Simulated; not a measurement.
# LaBi (rocksalt): from the first guess to the electronic structure

Task: find the zero-pressure cell of LaBi (rocksalt) and describe its electrons.

Computed with an electronic-structure code (DFT r²SCAN, scalar-relativistic, plane waves, PAW (the target; the first runs use scalar-relativistic PBE), unless a step's input says otherwise).

3 further runs of the same task are left out: 2 that didn't finish, 1 set aside as unsound or not needed.

**The experiment to reproduce.**

“Asymmetric mass acquisition in LaBi - a new topological semimetal candidate”, 2016, arxiv:1604.08945 quotes, for a bulk crystal of LaBi: lattice constant a 6.5799 Å.

How close the calculation comes is told below.

## Step 1: Starting point

Symmetry: Fm-3m, No. 225, cubic system. The conventional cell has a = 6.587 Å, b = 6.587 Å, c = 6.587 Å, α = 90.00°, β = 90.00°, γ = 90.00°. La (site symmetry m-3m) has 6 Bi at 3.29 Å as nearest neighbours. Bi (site symmetry m-3m) is surrounded by 6 La at 3.29 Å.

As a file:

```xyz
2
Lattice="0.0000 3.2934 3.2934 3.2934 0.0000 3.2934 3.2934 3.2934 0.0000" Properties=species:S:1:pos:R:3 pbc="T T T"
La    3.2934    3.2934    3.2934
Bi    0.0000    0.0000    0.0000
```

## Step 2: The first run (PBE, 6×6×6 mesh)

The input, input.yaml:

```yaml
crystal:
  lattice:
    - [0.0, 3.2934050931, 3.2934050931]
    - [3.2934050931, 0.0, 3.2934050931]
    - [3.2934050931, 3.2934050931, 0.0]
  atoms:
    - { symbol: La, position: [0.5, 0.5, 0.5] }
    - { symbol: Bi, position: [0.0, 0.0, 0.0] }
basis:
  ecutwfc: 420
  ecutrho_ratio: 4
kpoints:
  mp_grid: { grid: [6, 6, 6] }
hamiltonian:
  xc: pbe
scf:
  occupations: { method: gaussian, width: 0.05 }
output:
  forces: true
  stress: true
  eigenvalues: true
```

Run with:

```console
$ dft run input.yaml --threads 4 --pin off --max-ram 7168MiB --backend cpu --events-out ev --progress --plain --runs-dir out
```

Standard output, cut to the lines that bear on the results:

```text
Warning: RAYON_NUM_THREADS=4 ignored (pool sized by the plan → 4); use --threads N
[...]
Pseudopotentials: kind: paw
Pseudopotential: La, paw, valence charge 11, recommended cutoff 420 eV (normal), La.paw
Pseudopotential: Bi, paw, valence charge 15, recommended cutoff 420 eV (normal), Bi.paw
Functional definition: PBE
[...]
Crystal: 2 atoms, lattice volume = 71.444 Å³
Basis set: ecut = 420 eV, 1411 PW (Γ), exchange–correlation on 64×64×64 points (8 copies of the dense FFT grid, shifted against one another)
Bands: 17, of which v1, the nominal top of the filled ones, is band 13 counted from 1 (12 counted from 0)
Symmetry: 48 space group operations
Space group: Fm-3m (ITA 225), of the structure as read, at distance tolerance 4.1e-5 Å
k-points: 16 of 216
[...]
SCF iter   1: F=—  HF=-18648.757163 eV  |F-HF|=—  |Δ(HF+E_count)|=         —  Δρ=1.31e-3  dr2=2.70e-3  ethr=1.77e-3  ⟨swp⟩=4.1  Hψ=1143  notcnv=0
[...]
SCF iter   7: F=-18648.757314 eV  HF=-18648.757314 eV  |F-HF|=2.18e-10  |Δ(HF+E_count)|=   2.28e-8  Δρ=6.32e-7  dr2=3.49e-10  ethr=3.85e-10  ⟨swp⟩=5.9  Hψ=1114  notcnv=0
the search or the solves at the SCF's close seem to have found levels that the self-consistency loop had missed (the run counts 1). By its estimate they hold under 1e-12 electrons; where the run keeps them, the occupations were computed again with them
[...]
SCF converged after 7 iterations
Free energy (F): -18648.757314 eV
[...]
E sigma→0 (E₀):  -18648.757289 eV
Entropy (-TS):   -0.000049 eV (-0.025 meV/atom)
Fermi energy:    10.087633 eV
[...]
--- Forces (eV/Å), atoms counted from 1 ---
  atom   1  La     0.00000000    -0.00000000    -0.00000000
  atom   2  Bi    -0.00000000     0.00000000    -0.00000000
[...]
--- Stress (GPa, compression-positive) ---
        1.789410      -0.000000       0.000000
        0.000000       1.789410      -0.000000
       -0.000000       0.000000       1.789410
  P = ⅓ Tr σ = 1.7894 GPa (17.894 kbar)
--- Band table (eV; the first three rows and the last of 16) ---
  k-point 0: bands = ["-22.5798", "-11.5105", "-11.5105", "-11.4604", "-11.4604", "-11.4604", "-6.2141", "-6.2141", "-6.2141", "-0.2665", "10.4038", "10.4038", "10.4038", "11.3901", "11.3901", "11.3901", "11.8809"]
[...]
```

It took 0.43 s on 4 threads of Intel Xeon 6975P-C (Granite Rapids), shared host; peak memory 0.42 GiB.

Read off: volume 35.722 Å³/atom, pressure 1.79 GPa, a metal on this mesh.

## Step 3: Volume 36.148 Å³/atom (PBE, 6×6×6 mesh)

input.yaml, as its differences from that of step 2:

```diff
@@ -2,5 +2,5 @@
   lattice:
-    - [0.0, 3.2934050931, 3.2934050931]
-    - [3.2934050931, 0.0, 3.2934050931]
-    - [3.2934050931, 3.2934050931, 0.0]
+    - [0.0, 3.306449478, 3.306449478]
+    - [3.306449478, 0.0, 3.306449478]
+    - [3.306449478, 3.306449478, 0.0]
   atoms:
```

Run with:

```console
$ dft run input.yaml --threads 4 --pin off --max-ram 7168MiB --backend cpu --events-out ev --progress --plain --runs-dir out
```

Standard output, cut to the lines that bear on the results:

```text
Warning: RAYON_NUM_THREADS=4 ignored (pool sized by the plan → 4); use --threads N
[...]
[... 4 set-up lines as earlier in the session ...]
[...]
Crystal: 2 atoms, lattice volume = 72.296 Å³
Basis set: ecut = 420 eV, 1411 PW (Γ), exchange–correlation on 64×64×64 points (8 copies of the dense FFT grid, shifted against one another)
Bands: 17, of which v1, the nominal top of the filled ones, is band 13 counted from 1 (12 counted from 0)
[... 1 set-up line as earlier in the session ...]
Space group: Fm-3m (ITA 225), of the structure as read, at distance tolerance 4.2e-5 Å
k-points: 16 of 216
[...]
SCF iter   1: F=—  HF=-18648.765155 eV  |F-HF|=—  |Δ(HF+E_count)|=         —  Δρ=1.25e-3  dr2=2.45e-3  ethr=1.77e-3  ⟨swp⟩=4.1  Hψ=1152  notcnv=0
[...]
SCF iter   7: F=-18648.765112 eV  HF=-18648.765112 eV  |F-HF|=2.36e-10  |Δ(HF+E_count)|=   2.37e-8  Δρ=7.48e-7  dr2=3.58e-10  ethr=3.85e-10  ⟨swp⟩=5.6  Hψ=1090  notcnv=0
[...]
SCF converged after 7 iterations
Free energy (F): -18648.765112 eV
[...]
E sigma→0 (E₀):  -18648.765101 eV
Entropy (-TS):   -0.000023 eV (-0.011 meV/atom)
Fermi energy:    9.942616 eV
[...]
--- Forces (eV/Å), atoms counted from 1 ---
  atom   1  La     0.00000000    -0.00000000     0.00000000
  atom   2  Bi    -0.00000000     0.00000000    -0.00000000
[...]
--- Stress (GPa, compression-positive) ---
        1.148809      -0.000000      -0.000000
        0.000000       1.148809       0.000000
        0.000000      -0.000000       1.148809
  P = ⅓ Tr σ = 1.1488 GPa (11.488 kbar)
--- Band table (eV; the first three rows and the last of 16) ---
  k-point 0: bands = ["-22.7690", "-11.6531", "-11.6531", "-11.6046", "-11.6046", "-11.6046", "-6.3996", "-6.3996", "-6.3996", "-0.3891", "10.2427", "10.2427", "10.2427", "11.2363", "11.2363", "11.2363", "11.6985"]
[...]
```

It took 0.38 s on 4 threads of Intel Xeon 6975P-C (Granite Rapids), shared host; peak memory 0.42 GiB.

Result: volume 36.148 Å³/atom, pressure 1.15 GPa, metallic.

## Step 4: Next volume: 36.989 Å³/atom (PBE, 6×6×6 mesh)

input.yaml, as its differences from that of step 3:

```diff
@@ -2,5 +2,5 @@
   lattice:
-    - [0.0, 3.306449478, 3.306449478]
-    - [3.306449478, 0.0, 3.306449478]
-    - [3.306449478, 3.306449478, 0.0]
+    - [0.0, 3.3318897403, 3.3318897403]
+    - [3.3318897403, 0.0, 3.3318897403]
+    - [3.3318897403, 3.3318897403, 0.0]
   atoms:
```

Run with:

```console
$ dft run input.yaml --threads 4 --pin off --max-ram 7168MiB --backend cpu --events-out ev --progress --plain --runs-dir out
```

Standard output, cut to the lines that bear on the results:

```text
Warning: RAYON_NUM_THREADS=4 ignored (pool sized by the plan → 4); use --threads N
[...]
[... 4 set-up lines as earlier in the session ...]
[...]
Crystal: 2 atoms, lattice volume = 73.978 Å³
Basis set: ecut = 420 eV, 1459 PW (Γ), exchange–correlation on 64×64×64 points (8 copies of the dense FFT grid, shifted against one another)
Bands: 17, of which v1, the nominal top of the filled ones, is band 13 counted from 1 (12 counted from 0)
[... 2 set-up lines as earlier in the session ...]
k-points: 16 of 216
[...]
SCF iter   1: F=—  HF=-18648.770294 eV  |F-HF|=—  |Δ(HF+E_count)|=         —  Δρ=1.11e-3  dr2=1.83e-3  ethr=1.77e-3  ⟨swp⟩=4.1  Hψ=1146  notcnv=0
[...]
SCF iter   7: F=-18648.770986 eV  HF=-18648.770986 eV  |F-HF|=1.42e-9  |Δ(HF+E_count)|=   8.80e-8  Δρ=1.62e-6  dr2=2.18e-9  ethr=3.85e-10  ⟨swp⟩=6.4  Hψ=1184  notcnv=0
[...]
SCF converged after 7 iterations
Free energy (F): -18648.770986 eV
[...]
E sigma→0 (E₀):  -18648.770983 eV
Entropy (-TS):   -0.000005 eV (-0.003 meV/atom)
Fermi energy:    9.668186 eV
[...]
--- Forces (eV/Å), atoms counted from 1 ---
  atom   1  La     0.00000000    -0.00000000    -0.00000000
  atom   2  Bi    -0.00000000     0.00000000    -0.00000000
[...]
--- Stress (GPa, compression-positive) ---
       -0.006247      -0.000000      -0.000000
       -0.000000      -0.006247      -0.000000
       -0.000000       0.000000      -0.006247
  P = ⅓ Tr σ = -0.0062 GPa (-0.062 kbar)
--- Band table (eV; the first three rows and the last of 16) ---
  k-point 0: bands = ["-23.1313", "-11.9264", "-11.9264", "-11.8807", "-11.8807", "-11.8807", "-6.7546", "-6.7546", "-6.7546", "-0.6230", "9.9352", "9.9352", "9.9352", "10.9424", "10.9424", "10.9424", "11.3490"]
[...]
```

It took 0.38 s on 4 threads of Intel Xeon 6975P-C (Granite Rapids), shared host; peak memory 0.42 GiB.

This gives: volume 36.989 Å³/atom, pressure -0.01 GPa, no gap.

## Step 5: First run at r²SCAN

input.yaml, as its differences from that of step 4:

```diff
@@ -9,8 +9,8 @@
 basis:
-  ecutwfc: 420
+  ecutwfc: 500
   ecutrho_ratio: 4
 kpoints:
-  mp_grid: { grid: [6, 6, 6] }
+  mp_grid: { grid: [10, 10, 10] }
 hamiltonian:
-  xc: pbe
+  xc: r2scan
 scf:
```

Run with:

```console
$ dft run input.yaml --threads 4 --pin off --max-ram 7168MiB --backend cpu --events-out ev --progress --plain --runs-dir out
```

Standard output, cut to the lines that bear on the results:

```text
Warning: RAYON_NUM_THREADS=4 ignored (pool sized by the plan → 4); use --threads N
[...]
[... 1 set-up line as earlier in the session ...]
Pseudopotential: La, paw, valence charge 11, recommended cutoff 500 eV (meta_gga), La.paw
Pseudopotential: Bi, paw, valence charge 15, recommended cutoff 500 eV (meta_gga), Bi.paw
Functional definition: r2SCAN
[...]
Crystal: 2 atoms, lattice volume = 73.978 Å³
Basis set: ecut = 500 eV, 1893 PW (Γ), exchange–correlation on 144×144×144 points (64 copies of the dense FFT grid, shifted against one another)
Bands: 17, of which v1, the nominal top of the filled ones, is band 13 counted from 1 (12 counted from 0)
[... 2 set-up lines as earlier in the session ...]
k-points: 47 of 1000
[...]
SCF iter   1: F=—  HF=-18678.346647 eV  |F-HF|=—  |Δ(HF+E_count)|=         —  Δρ=8.30e-3  dr2=1.16e-1  dr2_τ=5.40e-3  ethr=1.77e-3  ⟨swp⟩=4.3  Hψ=3547  notcnv=0
[...]
SCF iter   7: F=-18678.357365 eV  HF=-18678.357365 eV  |F-HF|=1.19e-9  |Δ(HF+E_count)|=   3.57e-8  Δρ=1.89e-6  dr2=2.81e-9  dr2_τ=1.23e-10  ethr=3.85e-10  ⟨swp⟩=7.1  Hψ=4415  notcnv=0
[...]
SCF converged after 7 iterations
Free energy (F): -18678.357365 eV
[...]
E sigma→0 (E₀):  -18678.357304 eV
Entropy (-TS):   -0.000122 eV (-0.061 meV/atom)
Fermi energy:    9.754876 eV
[...]
--- Forces (eV/Å), atoms counted from 1 ---
  atom   1  La     0.00000000    -0.00000000    -0.00000000
  atom   2  Bi    -0.00000000     0.00000000     0.00000000
[...]
--- Stress (GPa, compression-positive) ---
       -0.034766      -0.000000       0.000000
        0.000000      -0.034766      -0.000000
        0.000000      -0.000000      -0.034766
  P = ⅓ Tr σ = -0.0348 GPa (-0.348 kbar)
--- Band table (eV; the first three rows and the last of 47) ---
  k-point 0: bands = ["-24.3245", "-12.5688", "-12.5688", "-12.5181", "-12.5181", "-12.5181", "-7.5164", "-7.5164", "-7.5164", "-1.0640", "9.8835", "9.8835", "9.8835", "11.1357", "11.1357", "11.1357", "11.6940"]
[...]
```

It took 1.4 s on 4 threads of Intel Xeon 6975P-C (Granite Rapids), shared host; peak memory 0.65 GiB.

This gives: volume 36.989 Å³/atom, pressure -0.03 GPa, no gap.

## Step 6: Next volume: 36.841 Å³/atom

input.yaml, as its differences from that of step 5:

```diff
@@ -2,5 +2,5 @@
   lattice:
-    - [0.0, 3.3318897403, 3.3318897403]
-    - [3.3318897403, 0.0, 3.3318897403]
-    - [3.3318897403, 3.3318897403, 0.0]
+    - [0.0, 3.3274412841, 3.3274412841]
+    - [3.3274412841, 0.0, 3.3274412841]
+    - [3.3274412841, 3.3274412841, 0.0]
   atoms:
```

Run with:

```console
$ dft run input.yaml --threads 4 --pin off --max-ram 7168MiB --backend cpu --events-out ev --progress --plain --runs-dir out
```

Standard output, cut to the lines that bear on the results:

```text
Warning: RAYON_NUM_THREADS=4 ignored (pool sized by the plan → 4); use --threads N
[...]
[... 4 set-up lines as earlier in the session ...]
[...]
Crystal: 2 atoms, lattice volume = 73.682 Å³
Basis set: ecut = 500 eV, 1893 PW (Γ), exchange–correlation on 144×144×144 points (64 copies of the dense FFT grid, shifted against one another)
Bands: 17, of which v1, the nominal top of the filled ones, is band 13 counted from 1 (12 counted from 0)
[... 2 set-up lines as earlier in the session ...]
k-points: 47 of 1000
[...]
SCF iter   1: F=—  HF=-18678.345767 eV  |F-HF|=—  |Δ(HF+E_count)|=         —  Δρ=8.31e-3  dr2=1.15e-1  dr2_τ=5.45e-3  ethr=1.77e-3  ⟨swp⟩=4.3  Hψ=3556  notcnv=0
[...]
SCF iter   7: F=-18678.357234 eV  HF=-18678.357234 eV  |F-HF|=1.28e-9  |Δ(HF+E_count)|=   2.41e-8  Δρ=2.01e-6  dr2=3.18e-9  dr2_τ=1.43e-10  ethr=3.85e-10  ⟨swp⟩=7.1  Hψ=4404  notcnv=0
[...]
SCF converged after 7 iterations
Free energy (F): -18678.357234 eV
[...]
E sigma→0 (E₀):  -18678.357169 eV
Entropy (-TS):   -0.000132 eV (-0.066 meV/atom)
Fermi energy:    9.800248 eV
[...]
--- Forces (eV/Å), atoms counted from 1 ---
  atom   1  La     0.00000000    -0.00000000     0.00000000
  atom   2  Bi    -0.00000000     0.00000000    -0.00000000
[...]
--- Stress (GPa, compression-positive) ---
        0.170241       0.000000      -0.000000
        0.000000       0.170241       0.000000
        0.000000      -0.000000       0.170241
  P = ⅓ Tr σ = 0.1702 GPa (1.702 kbar)
--- Band table (eV; the first three rows and the last of 47) ---
  k-point 0: bands = ["-24.2606", "-12.5221", "-12.5221", "-12.4709", "-12.4709", "-12.4709", "-7.4539", "-7.4539", "-7.4539", "-1.0242", "9.9367", "9.9367", "9.9367", "11.1869", "11.1869", "11.1869", "11.7557"]
[...]
```

It took 1.4 s on 4 threads of Intel Xeon 6975P-C (Granite Rapids), shared host; peak memory 0.67 GiB.

This gives: volume 36.841 Å³/atom, pressure 0.17 GPa, metallic.

## Step 7: Stepping to 36.964 Å³/atom

input.yaml, as its differences from that of step 6:

```diff
@@ -2,5 +2,5 @@
   lattice:
-    - [0.0, 3.3274412841, 3.3274412841]
-    - [3.3274412841, 0.0, 3.3274412841]
-    - [3.3274412841, 3.3274412841, 0.0]
+    - [0.0, 3.3311292565, 3.3311292565]
+    - [3.3311292565, 0.0, 3.3311292565]
+    - [3.3311292565, 3.3311292565, 0.0]
   atoms:
```

Run with:

```console
$ dft run input.yaml --threads 4 --pin off --max-ram 7168MiB --backend cpu --events-out ev --progress --plain --runs-dir out
```

Standard output, cut to the lines that bear on the results:

```text
Warning: RAYON_NUM_THREADS=4 ignored (pool sized by the plan → 4); use --threads N
[...]
[... 4 set-up lines as earlier in the session ...]
[...]
Crystal: 2 atoms, lattice volume = 73.927 Å³
Basis set: ecut = 500 eV, 1893 PW (Γ), exchange–correlation on 144×144×144 points (64 copies of the dense FFT grid, shifted against one another)
Bands: 17, of which v1, the nominal top of the filled ones, is band 13 counted from 1 (12 counted from 0)
[... 2 set-up lines as earlier in the session ...]
k-points: 47 of 1000
[...]
SCF iter   1: F=—  HF=-18678.346507 eV  |F-HF|=—  |Δ(HF+E_count)|=         —  Δρ=8.30e-3  dr2=1.16e-1  dr2_τ=5.42e-3  ethr=1.77e-3  ⟨swp⟩=4.3  Hψ=3551  notcnv=0
[...]
SCF iter   7: F=-18678.357366 eV  HF=-18678.357366 eV  |F-HF|=1.12e-9  |Δ(HF+E_count)|=   3.03e-8  Δρ=1.89e-6  dr2=2.86e-9  dr2_τ=1.20e-10  ethr=3.85e-10  ⟨swp⟩=7.1  Hψ=4411  notcnv=0
[...]
SCF converged after 7 iterations
Free energy (F): -18678.357366 eV
[...]
E sigma→0 (E₀):  -18678.357304 eV
Entropy (-TS):   -0.000123 eV (-0.062 meV/atom)
Fermi energy:    9.762587 eV
[...]
--- Forces (eV/Å), atoms counted from 1 ---
  atom   1  La     0.00000000    -0.00000000    -0.00000000
  atom   2  Bi    -0.00000000     0.00000000    -0.00000000
[...]
--- Stress (GPa, compression-positive) ---
        0.000017      -0.000000       0.000000
        0.000000       0.000017       0.000000
        0.000000      -0.000000       0.000017
  P = ⅓ Tr σ = 0.0000 GPa (0.000 kbar)
--- Band table (eV; the first three rows and the last of 47) ---
  k-point 0: bands = ["-24.3136", "-12.5609", "-12.5609", "-12.5100", "-12.5100", "-12.5100", "-7.5057", "-7.5057", "-7.5057", "-1.0572", "9.8926", "9.8926", "9.8926", "11.1444", "11.1444", "11.1444", "11.7045"]
[...]
```

Run time: 1.4 s. Hardware: 4 threads of Intel Xeon 6975P-C (Granite Rapids), shared host; peak memory 0.66 GiB.

This gives: volume 36.964 Å³/atom, pressure 0.00 GPa, a metal on this mesh.

## Step 8: The way to zero pressure

```csv
step,level,mesh,relaxed,volume (Å³/atom),pressure (GPa)
2,PBE,6×6×6,nothing,35.722,1.79
3,PBE,6×6×6,nothing,36.148,1.15
4,PBE,6×6×6,nothing,36.989,-0.01
5,r²SCAN,10×10×10,nothing,36.989,-0.03
6,r²SCAN,10×10×10,nothing,36.841,0.17
7,r²SCAN,10×10×10,nothing,36.964,0.00
```

The cell before and after:

| cell as typed | before | after | change |
| --- | --- | --- | --- |
| a (Å) | 4.658 | 4.711 | +1.1 % |
| b (Å) | 4.658 | 4.711 | +1.1 % |
| c (Å) | 4.658 | 4.711 | +1.1 % |
| volume (Å³/atom) | 35.722 | 36.964 | +3.5 % |
| shortest distance (Å) | 3.293 | 3.331 | +1.1 % |
| space group | Fm-3m | Fm-3m | same |

(Part 1 of 2 ends here.)
